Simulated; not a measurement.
**CH6AlBO: one molecule under many settings**

How do the results and run time of CH6AlBO respond when the settings are drawn wide?

The runs use an electronic-structure code, Gaussian basis; the settings change from run to run.

## Step 1: The relaxed structure

The structure was relaxed beforehand with PBE0-D4 in a triple-zeta def2 set.

SMILES `B[CH2][AlH][OH]`, 10 atoms, charge 0, spin multiplicity 1.

Atoms are counted from 1 here; the program's logs count them from 0.

Bond lengths: B1–C2 1.509 Å, B1–H5 1.199 Å, B1–H6 1.202 Å, C2–Al3 1.973 Å, C2–H7 1.094 Å, C2–H8 1.095 Å, Al3–O4 1.693 Å, Al3–H9 1.581 Å, O4–H10 0.956 Å. Angles: C2–B1–H5 120.9°, C2–B1–H6 120.5°, H5–B1–H6 118.4°, B1–C2–Al3 102.1°, B1–C2–H7 117.5°, B1–C2–H8 117.1°, Al3–C2–H7 102.4°, Al3–C2–H8 101.1°, H7–C2–H8 113.0°, C2–Al3–O4 116.1°, C2–Al3–H9 123.1°, O4–Al3–H9 120.8°, Al3–O4–H10 123.8°.

## Step 2: revPBE0/6-31++G**

Options: charge -1, multiplicity 2, D3(BJ) dispersion.

File in.yaml:

```yaml
crystal:
  periodic: [false, false, false]
  atoms:
    - {symbol: B, position_ang: [-1.394112, 0.683901, -0.539634]}
    - {symbol: C, position_ang: [-0.813935, -0.669113, -0.207340]}
    - {symbol: Al, position_ang: [0.885941, -0.185914, 0.669850]}
    - {symbol: O, position_ang: [2.218123, 0.022580, -0.354049]}
    - {symbol: H, position_ang: [-1.150022, 1.217716, -1.585115]}
    - {symbol: H, position_ang: [-2.030985, 1.292123, 0.277815]}
    - {symbol: H, position_ang: [-0.478484, -1.293806, -1.040216]}
    - {symbol: H, position_ang: [-1.305069, -1.241905, 0.586087]}
    - {symbol: H, position_ang: [1.049201, -0.087069, 2.239768]}
    - {symbol: H, position_ang: [3.102343, 0.210287, -0.044166]}
basis:
  gaussian: {orbitals: "6-31++G**"}
total_charge: -1
magnetization: {spin_polarized: true, initial_magnetization: 1}
hamiltonian: {xc: {name: revPBE0}, dispersion: d3bj}
output: {forces: true}
```

Command:

```console
> dft run in.yaml --threads 2 --pin off --events-out ev --progress --plain --max-ram 4352MiB
```

The log of the run:

```text
Functional definition: revPBE0
  name "revPBE0"
  cite "Zhang & Yang, Phys. Rev. Lett. 80, 890 (1998) doi:10.1103/PhysRevLett.80.890"
  cite "Adamo & Barone, J. Chem. Phys. 110, 6158 (1999) doi:10.1063/1.478522"
  cite "Perdew, Burke & Ernzerhof, Phys. Rev. Lett. 77, 3865 (1996) doi:10.1103/PhysRevLett.77.3865"
  parameter a = 0.25
  parameter kappa = 1.245
  parameter beta = 0.06672455060314922
  exchange = (1 - a)*pbe_x(kappa = kappa, mu = beta*pi^2/3) + a*exact_x
  correlation = pbe_c(beta = beta)
1022 factors; integrals over basis functions are off by at most 1.5e-3 eV
mean field evaluation 1: about -10444.0331 eV, gradient 3.9e1 eV
mean field evaluation 2: about -10409.3891 eV, gradient 7.7e1 eV
mean field evaluation 4: about -10452.4100 eV, gradient 9.0e0 eV
mean field evaluation 8: about -10452.9193 eV, gradient 1.0e0 eV
mean field evaluation 16: about -10452.9344 eV, gradient 9.4e-3 eV
mean field evaluation 32: about -10452.9344 eV, gradient 3.8e-5 eV
mean field -10452.93435681 eV, -384.1382523595 hartree, gradient 3.0e-5 eV, S^2 0.755815; 6 other end points of the search recorded, 0 dependent functions left out
the calculation of the forces begins
reference -10452.93442521 eV, -384.1382548730 hartree; 20, 19 occupied and 96, 97 virtual orbitals, 1022 factors
Total energy: -10453.29230082 eV, -384.1514065591 hartree
Atom 0 at    -1.394112     0.683901    -0.539634 Å, force     0.353512     0.911091     0.307341 eV/Å
Atom 1 at    -0.813935    -0.669113    -0.207340 Å, force     0.037765    -1.348938     0.063496 eV/Å
Atom 2 at     0.885941    -0.185914     0.669850 Å, force    -1.464297     0.206049     0.754011 eV/Å
Atom 3 at     2.218123     0.022580    -0.354049 Å, force     1.660625     0.169934    -1.166937 eV/Å
Atom 4 at    -1.150022     1.217716    -1.585115 Å, force     0.037867     0.178737    -0.291846 eV/Å
Atom 5 at    -2.030985     1.292123     0.277815 Å, force    -0.312126     0.108314     0.114111 eV/Å
Atom 6 at    -0.478484    -1.293806    -1.040216 Å, force    -0.220102    -0.221177    -0.050135 eV/Å
Atom 7 at    -1.305069    -1.241905     0.586087 Å, force    -0.154711    -0.193742    -0.164579 eV/Å
Atom 8 at     1.049201    -0.087069     2.239768 Å, force     0.125849     0.140068     0.380552 eV/Å
Atom 9 at     3.102343     0.210287    -0.044166 Å, force    -0.064382     0.049665     0.053986 eV/Å
Dipole moment:     0.626573    -0.469427    -0.047734 e Å
```

It took 8 s on 2 threads of Arm Neoverse V2, shared host; peak memory 0.39 GiB.

Largest force 2.037 eV/Å, ⟨S²⟩ 0.756.

## Step 3: B97/aug-cc-pVTZ

Options: atoms shaken by 0.15 Å, the search for lower states set to full.

File in.yaml:

```yaml
crystal:
  periodic: [false, false, false]
  atoms:
    - {symbol: B, position_ang: [-1.544261, 0.519638, -0.705931]}
    - {symbol: C, position_ang: [-0.758072, -0.699197, -0.245871]}
    - {symbol: Al, position_ang: [0.873281, -0.277311, 0.671390]}
    - {symbol: O, position_ang: [2.298930, 0.044893, -0.300730]}
    - {symbol: H, position_ang: [-1.402191, 1.065620, -1.604956]}
    - {symbol: H, position_ang: [-2.107865, 1.201010, 0.508475]}
    - {symbol: H, position_ang: [-0.726337, -1.239396, -1.020138]}
    - {symbol: H, position_ang: [-1.321786, -1.061528, 0.593756]}
    - {symbol: H, position_ang: [1.049877, 0.092235, 2.116023]}
    - {symbol: H, position_ang: [3.052053, 0.135797, -0.077454]}
basis:
  gaussian: {orbitals: aug-cc-pVTZ}
hamiltonian: {xc: {name: B97}}
scf: {lower_state_search: full}
```

Same command.

The log of the run:

```text
Functional definition: B97
  name "B97"
  cite "Becke, J. Chem. Phys. 107, 8554 (1997) doi:10.1063/1.475007"
  parameter cx = 0.1943
  parameter cx0 = 0.8094
  parameter cx1 = 0.5073
  parameter cx2 = 0.7481
  parameter css0 = 0.1737
  parameter css1 = 2.3487
  parameter css2 = -2.4868
  parameter cos0 = 0.9454
  parameter cos1 = 0.7471
  parameter cos2 = -4.5961
  exchange = spin_sum(e_x_unif_s*poly(b97_u_x, cx0, cx1, cx2)) + cx*exact_x
  correlation = spin_sum(e_c_pw_same_spin*poly(b97_u_same, css0, css1, css2))
      + integral(e_c_pw_opposite_spin*poly(b97_u_opposite, cos0, cos1, cos2))
1390 factors; their error is unknown
mean field evaluation 1: about -10437.0040 eV, gradient 9.1e1 eV
mean field evaluation 2: about -10398.7009 eV, gradient 1.5e2 eV
mean field evaluation 4: about -10452.5840 eV, gradient 1.3e1 eV
mean field evaluation 8: about -10452.9496 eV, gradient 1.9e-1 eV
mean field evaluation 16: about -10452.9430 eV, gradient 4.4e-5 eV
mean field -10452.94299679 eV, -384.1385698727 hartree, gradient 4.4e-5 eV, S^2 0.000000; 1 other end points of the search recorded, 0 dependent functions left out
reference -10452.94303844 eV, -384.1385714035 hartree; 19, 19 occupied and 307, 307 virtual orbitals, 1390 factors
Total energy: -10452.94303844 eV, -384.1385714035 hartree
```

Run time: 16 s. Hardware: 2 threads of Arm Neoverse V2, shared host; peak memory 0.82 GiB.

## Step 4: wB97M-V/def2-TZVP

This run has high accuracy.

File in.yaml:

```yaml
crystal:
  periodic: [false, false, false]
  atoms:
    - {symbol: B, position_ang: [-1.394112, 0.683901, -0.539634]}
    - {symbol: C, position_ang: [-0.813935, -0.669113, -0.207340]}
    - {symbol: Al, position_ang: [0.885941, -0.185914, 0.669850]}
    - {symbol: O, position_ang: [2.218123, 0.022580, -0.354049]}
    - {symbol: H, position_ang: [-1.150022, 1.217716, -1.585115]}
    - {symbol: H, position_ang: [-2.030985, 1.292123, 0.277815]}
    - {symbol: H, position_ang: [-0.478484, -1.293806, -1.040216]}
    - {symbol: H, position_ang: [-1.305069, -1.241905, 0.586087]}
    - {symbol: H, position_ang: [1.049201, -0.087069, 2.239768]}
    - {symbol: H, position_ang: [3.102343, 0.210287, -0.044166]}
basis:
  gaussian: {orbitals: def2-TZVP}
hamiltonian: {xc: {name: wB97M-V}}
accuracy: high
```

Same command.

The log of the run:

```text
Functional definition: wB97M-V
  name "wB97M-V"
  cite "Mardirossian & Head-Gordon, J. Chem. Phys. 144, 214110 (2016) doi:10.1063/1.4952647"
  cite "Becke, J. Chem. Phys. 107, 8554 (1997) doi:10.1063/1.475007"
  cite "Vydrov & Van Voorhis, J. Chem. Phys. 133, 244103 (2010) doi:10.1063/1.3521275"
  # Of w^i u^j: cxij and so on, Table III.
  parameter omega = 0.3/bohr
  parameter cx = 0.15
  parameter cx01 = 1.007
  parameter cx10 = 0.259
  parameter css00 = 0.443
  parameter css04 = -1.437
  parameter css10 = -4.535
  parameter css20 = -3.390
  parameter css43 = 4.278
  parameter cos00 = 1.000
  parameter cos10 = 1.358
  parameter cos20 = 2.924
  parameter cos21 = -8.812
  parameter cos60 = -1.390
  parameter cos61 = 9.142
  parameter b = 6.0
  parameter c = 0.01
  gx(w, u) = 1 - cx + cx01*u + cx10*w
  gss(w, u) = css00 + css04*u^4 + css10*w + css20*w^2 + css43*w^4*u^3
  gos(w, u) = cos00 + cos10*w + (cos20 + cos21*u)*w^2 + (cos60 + cos61*u)*w^6
  exchange = spin_sum(e_x_unif_sr(omega)*gx(b97_w, b97_u_x)) + cx*exact_x_sr(omega) + exact_x_lr(omega)
  correlation = spin_sum(e_c_pw_mod_same_spin*gss(b97_w, b97_u_same))
      + integral(e_c_pw_mod_opposite_spin*gos(b97_w_opposite, b97_u_opposite)) + vv10(b, c)
3056 factors; integrals over basis functions are off by at most 4.7e-9 eV
475 factors; integrals over basis functions are off by at most 2.4e-9 eV
mean field evaluation 1: about -10447.9058 eV, gradient 6.4e1 eV
mean field evaluation 2: about -10446.9511 eV, gradient 7.1e1 eV
mean field evaluation 4: about -10455.6848 eV, gradient 2.8e0 eV
mean field evaluation 8: about -10455.7763 eV, gradient 1.0e-1 eV
mean field evaluation 16: about -10455.7763 eV, gradient 1.3e-4 eV
mean field -10455.77633523 eV, -384.2426931398 hartree, gradient 6.1e-8 eV, S^2 0.000000; 0 other end points of the search recorded, 0 dependent functions left out
reference -10455.77634114 eV, -384.2426933573 hartree; 19, 19 occupied and 147, 147 virtual orbitals, 3056 factors
Total energy: -10455.77634114 eV, -384.2426933573 hartree
```

It took 56 s on 2 threads of Arm Neoverse V2, shared host; peak memory 1.1 GiB.

## Step 5: RPA/x2c-TZVPPall

Options: finite nuclei, high accuracy.

Edit in.yaml of step 4 so:

```diff
@@ -14,4 +14,5 @@
 basis:
-  gaussian: {orbitals: def2-TZVP}
-hamiltonian: {xc: {name: wB97M-V}}
+  gaussian: {orbitals: x2c-TZVPPall, nuclear_model: gaussian}
+hamiltonian: {xc: {name: HSE06}}
+correlation: {method: rpa}
 accuracy: high
```

The command is unchanged.

The log of the run:

```text
Functional definition: HSE06
  name "HSE06"
  cite "Heyd, Scuseria & Ernzerhof, J. Chem. Phys. 118, 8207 (2003) doi:10.1063/1.1564060"
  cite "Krukau, Vydrov, Izmaylov & Scuseria, J. Chem. Phys. 125, 224106 (2006) doi:10.1063/1.2404663"
  cite "Heyd & Scuseria, J. Chem. Phys. 120, 7274 (2004) doi:10.1063/1.1668634"
  cite "Ernzerhof & Perdew, J. Chem. Phys. 109, 3313 (1998) doi:10.1063/1.476928"
  cite "Perdew, Burke & Ernzerhof, Phys. Rev. Lett. 77, 3865 (1996) doi:10.1103/PhysRevLett.77.3865"
  parent pbe
  parameter a = 0.25
  parameter omega = 0.11/bohr
  # The whole range is PBE's own exchange, as in plane waves. The composition of these papers is wPBEh.
  exchange = pbe_x - a*pbe_x_sr(omega) + a*exact_x_sr(omega)
  correlation = pbe_c
3811 factors; integrals over basis functions are off by at most 2.3e-8 eV
116 factors; integrals over basis functions are off by at most 1.1e-9 eV
mean field evaluation 1: about -10451.8316 eV, gradient 7.8e1 eV
mean field evaluation 2: about -10451.9479 eV, gradient 7.8e1 eV
mean field evaluation 4: about -10462.7796 eV, gradient 2.3e1 eV
mean field evaluation 8: about -10463.8892 eV, gradient 1.4e0 eV
mean field evaluation 16: about -10463.8957 eV, gradient 1.9e-4 eV
mean field -10463.89572119 eV, -384.5410750706 hartree, gradient 6.6e-8 eV, S^2 0.000000; 0 other end points of the search recorded, 0 dependent functions left out
8 core orbitals not correlated: weight in the atoms' cores, before any rotation towards them, 1.000 or more for the frozen orbitals, at most 0.000 for the correlated occupied ones
reference -10433.60096119 eV, -383.4277631751 hartree; 11, 11 occupied and 200, 200 virtual orbitals, 3811 factors
Total energy: -10459.53629714 eV, -384.3808691917 hartree
Relativity: scalar
```

Wall time 31 s (2 threads of Arm Neoverse V2, shared host); peak memory 1.6 GiB.

## Step 6: PBE0-DH/x2c-TZVPPall

Edit in.yaml of step 5 so:

```diff
@@ -14,5 +14,4 @@
 basis:
-  gaussian: {orbitals: x2c-TZVPPall, nuclear_model: gaussian}
-hamiltonian: {xc: {name: HSE06}}
-correlation: {method: rpa}
-accuracy: high
+  gaussian: {orbitals: x2c-TZVPPall}
+hamiltonian: {xc: {name: PBE0-DH}}
+output: {forces: true}
```

The command is unchanged.

The log of the run:

```text
Functional definition: PBE0-DH
  name "PBE0-DH"
  cite "Brémond & Adamo, J. Chem. Phys. 135, 024106 (2011) doi:10.1063/1.3604569"
  cite "Perdew, Burke & Ernzerhof, Phys. Rev. Lett. 77, 3865 (1996) doi:10.1103/PhysRevLett.77.3865"
  parameter a = 1/2
  parameter c = 1/8
  exchange = (1 - a)*pbe_x + a*exact_x
  correlation = (1 - c)*pbe_c + c*(mp2_os + mp2_ss)
1275 factors; integrals over basis functions are off by at most 1.6e-3 eV
mean field evaluation 1: about -10453.5912 eV, gradient 6.3e1 eV
mean field evaluation 2: about -10453.6583 eV, gradient 6.3e1 eV
mean field evaluation 4: about -10461.0984 eV, gradient 8.6e0 eV
mean field evaluation 8: about -10461.2509 eV, gradient 3.7e-1 eV
mean field evaluation 16: about -10461.2513 eV, gradient 3.9e-5 eV
mean field -10461.25134445 eV, -384.4438960176 hartree, gradient 2.7e-6 eV, S^2 0.000000; 0 other end points of the search recorded, 0 dependent functions left out
8 core orbitals not correlated: weight in the atoms' cores, before any rotation towards them, 1.000 or more for the frozen orbitals, at most 0.000 for the correlated occupied ones
reference -10461.25136860 eV, -384.4438969052 hartree; 11, 11 occupied and 200, 200 virtual orbitals, 1275 factors
second order -20.07721435 eV of doubles, -0.00000000 eV of singles
the calculation of the forces begins
Total energy: -10463.76102039 eV, -384.5361249075 hartree
Relativity: scalar
Atom 0 at    -1.394112     0.683901    -0.539634 Å, force    -0.035405     0.039651    -0.020435 eV/Å
Atom 1 at    -0.813935    -0.669113    -0.207340 Å, force     0.051334    -0.094759     0.033022 eV/Å
Atom 2 at     0.885941    -0.185914     0.669850 Å, force     0.098742     0.002922    -0.054461 eV/Å
Atom 3 at     2.218123     0.022580    -0.354049 Å, force     0.163106     0.040628     0.222896 eV/Å
Atom 4 at    -1.150022     1.217716    -1.585115 Å, force    -0.020748    -0.043863     0.090403 eV/Å
Atom 5 at    -2.030985     1.292123     0.277815 Å, force     0.054661    -0.051021    -0.067929 eV/Å
Atom 6 at    -0.478484    -1.293806    -1.040216 Å, force    -0.057228     0.092584     0.113903 eV/Å
Atom 7 at    -1.305069    -1.241905     0.586087 Å, force     0.057675     0.083391    -0.115164 eV/Å
Atom 8 at     1.049201    -0.087069     2.239768 Å, force    -0.011507    -0.006111    -0.095271 eV/Å
Atom 9 at     3.102343     0.210287    -0.044166 Å, force    -0.300631    -0.063422    -0.106964 eV/Å
Dipole moment:     0.261653    -0.192264     0.232240 e Å
```

It took 14 s on 2 threads of Arm Neoverse V2, shared host; peak memory 0.66 GiB.

Largest force 0.325 eV/Å, dipole 1.92 D.

## Step 7: r2SCAN0/aug-cc-pVTZ

Edit in.yaml of step 6 so:

```diff
@@ -14,4 +14,4 @@
 basis:
-  gaussian: {orbitals: x2c-TZVPPall}
-hamiltonian: {xc: {name: PBE0-DH}}
+  gaussian: {orbitals: aug-cc-pVTZ}
+hamiltonian: {xc: {name: r2SCAN0}}
 output: {forces: true}
```

Launched as before.

The log of the run:

```text
Functional definition: r2SCAN0
  name "r2SCAN0"
  cite "Bursch, Neugebauer, Ehlert & Grimme, J. Chem. Phys. 156, 134105 (2022) doi:10.1063/5.0086040"
  cite "Furness, Kaplan, Ning, Perdew & Sun, J. Phys. Chem. Lett. 11, 8208 (2020) doi:10.1021/acs.jpclett.0c02405"
  cite "Furness, Kaplan, Ning, Perdew & Sun, J. Phys. Chem. Lett. 11, 9248 (2020) doi:10.1021/acs.jpclett.0c03077"
  parent r2scan
  parameter a = 0.25
  parameter k0 = 0.174
  parameter k1 = 0.065
  parameter a1 = 4.9479
  exchange = (1 - a)*r2scan_x(k0 = k0, k1 = k1, a1 = a1) + a*exact_x
  correlation = r2scan_c
1390 factors; their error is unknown
mean field evaluation 1: about -10443.0678 eV, gradient 7.7e1 eV
mean field evaluation 2: about -10429.4536 eV, gradient 1.1e2 eV
mean field evaluation 4: about -10454.5056 eV, gradient 6.5e0 eV
mean field evaluation 8: about -10454.6057 eV, gradient 3.5e-1 eV
mean field evaluation 16: about -10454.6059 eV, gradient 2.3e-5 eV
mean field -10454.60586502 eV, -384.1996791532 hartree, gradient 2.3e-5 eV, S^2 0.000000; 0 other end points of the search recorded, 0 dependent functions left out
the calculation of the forces begins
reference -10454.60588127 eV, -384.1996797501 hartree; 19, 19 occupied and 307, 307 virtual orbitals, 1390 factors
Total energy: -10454.60588127 eV, -384.1996797501 hartree
Atom 0 at    -1.394112     0.683901    -0.539634 Å, force    -0.032429     0.024479    -0.018967 eV/Å
Atom 1 at    -0.813935    -0.669113    -0.207340 Å, force     0.018025    -0.069282     0.018532 eV/Å
Atom 2 at     0.885941    -0.185914     0.669850 Å, force    -0.046936    -0.027577     0.025377 eV/Å
Atom 3 at     2.218123     0.022580    -0.354049 Å, force     0.280577     0.060334     0.138540 eV/Å
Atom 4 at    -1.150022     1.217716    -1.585115 Å, force    -0.022347    -0.058125     0.119725 eV/Å
Atom 5 at    -2.030985     1.292123     0.277815 Å, force     0.074862    -0.066556    -0.087715 eV/Å
Atom 6 at    -0.478484    -1.293806    -1.040216 Å, force    -0.059137     0.103276     0.134503 eV/Å
Atom 7 at    -1.305069    -1.241905     0.586087 Å, force     0.071470     0.093111    -0.137110 eV/Å
Atom 8 at     1.049201    -0.087069     2.239768 Å, force    -0.007196    -0.001377    -0.068643 eV/Å
Atom 9 at     3.102343     0.210287    -0.044166 Å, force    -0.276889    -0.058282    -0.124242 eV/Å
Dipole moment:     0.251309    -0.196597     0.235906 e Å
```

It took 17 s on 2 threads of Arm Neoverse V2, shared host; peak memory 1.1 GiB.

Largest force 0.319 eV/Å, dipole 1.91 D.

## Step 8: SVWN5/ANO-RCC-VTZP

Edit in.yaml of step 7 so:

```diff
@@ -14,4 +14,4 @@
 basis:
-  gaussian: {orbitals: aug-cc-pVTZ}
-hamiltonian: {xc: {name: r2SCAN0}}
+  gaussian: {orbitals: ANO-RCC-VTZP}
+hamiltonian: {xc: {name: SVWN5}}
 output: {forces: true}
```

Same command.

The log of the run:

```text
Functional definition: SVWN5
  name "SVWN5"
  cite "Dirac, Proc. Camb. Phil. Soc. 26, 376 (1930) doi:10.1017/S0305004100016108"
  cite "Slater, Phys. Rev. 81, 385 (1951) doi:10.1103/PhysRev.81.385"
  cite "Vosko, Wilk & Nusair, Can. J. Phys. 58, 1200 (1980) doi:10.1139/p80-159"
  exchange = slater_x
  correlation = vwn5_c
1412 factors; their error is unknown
mean field evaluation 1: about -10392.7019 eV, gradient 9.3e1 eV
mean field evaluation 2: about -10312.1727 eV, gradient 1.9e2 eV
mean field evaluation 4: about -10408.9915 eV, gradient 2.3e1 eV
mean field evaluation 8: about -10410.1059 eV, gradient 1.3e-1 eV
mean field evaluation 16: about -10410.0809 eV, gradient 2.9e-3 eV
mean field -10410.08087803 eV, -382.5634160613 hartree, gradient 4.3e-5 eV, S^2 0.000000; 0 other end points of the search recorded, 0 dependent functions left out
the calculation of the forces begins
reference -10410.08094164 eV, -382.5634183991 hartree; 19, 19 occupied and 189, 189 virtual orbitals, 1412 factors
Total energy: -10410.08094164 eV, -382.5634183991 hartree
Relativity: scalar
Atom 0 at    -1.394112     0.683901    -0.539634 Å, force     0.246920    -0.371158     0.142592 eV/Å
Atom 1 at    -0.813935    -0.669113    -0.207340 Å, force    -0.000502     0.517773    -0.054244 eV/Å
Atom 2 at     0.885941    -0.185914     0.669850 Å, force    -0.281961    -0.005219    -0.123026 eV/Å
Atom 3 at     2.218123     0.022580    -0.354049 Å, force    -0.570295    -0.121714    -0.205140 eV/Å
Atom 4 at    -1.150022     1.217716    -1.585115 Å, force     0.044898     0.049641    -0.145483 eV/Å
Atom 5 at    -2.030985     1.292123     0.277815 Å, force    -0.077115     0.062629     0.119259 eV/Å
Atom 6 at    -0.478484    -1.293806    -1.040216 Å, force     0.127980    -0.134692    -0.212409 eV/Å
Atom 7 at    -1.305069    -1.241905     0.586087 Å, force    -0.080059    -0.115456     0.237941 eV/Å
Atom 8 at     1.049201    -0.087069     2.239768 Å, force     0.010819     0.000205     0.067108 eV/Å
Atom 9 at     3.102343     0.210287    -0.044166 Å, force     0.579314     0.117991     0.173402 eV/Å
Dipole moment:     0.276882    -0.214451     0.244297 e Å
```

Run time: 5.5 s. Hardware: 2 threads of Arm Neoverse V2, shared host; peak memory 0.39 GiB.

Largest force 0.618 eV/Å, dipole 2.05 D.

[end of part 1 of 2]
